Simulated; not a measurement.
AgRh: equation of state with LDA

The system is AgRh.

```
Ag Rh
1.0
     2.77759    0.00000    0.00000
    -1.38879    2.40546    0.00000
     0.00000    0.00000    4.80860
Ag Rh
1 1
Direct
  0.00000 0.00000 0.50000
  0.66667 0.33333 0.00000
```

The cell comes from a database or a generator and needn't be the stable form of this composition.

- Program: an electronic-structure code
- Task: equation of state
- Functional: LDA
- Potentials or basis: all-electron LAPW, scalar-relativistic
- Basis error allowed: 0.001 eV/atom
- k mesh: 11 × 11 × 6
- Occupations: fermi-dirac, width 0.05 eV
- Spin: no spin polarisation

- Equilibrium volume: 14.61 Å³/atom (rough: see the caveat)
- Bulk modulus at fixed shape and positions: 212 GPa (rough)

Energy against volume, from the lowest point:
```tsv
volume (Å³/atom)	energy (meV/atom)
15.100	0.00
15.421	16.46
15.743	39.49
16.064	68.18
16.385	101.81
16.707	139.68
17.028	181.18
```

All runs of the series together: 7.4 min on 1 thread of Arm Neoverse N1, on a shared host.

Caveat: the minimum lies near or beyond the end of the volumes run; the cell was scaled at fixed shape and fractional positions, which overstates the stiffness of a crystal with free parameters, most of all of layers and chains.
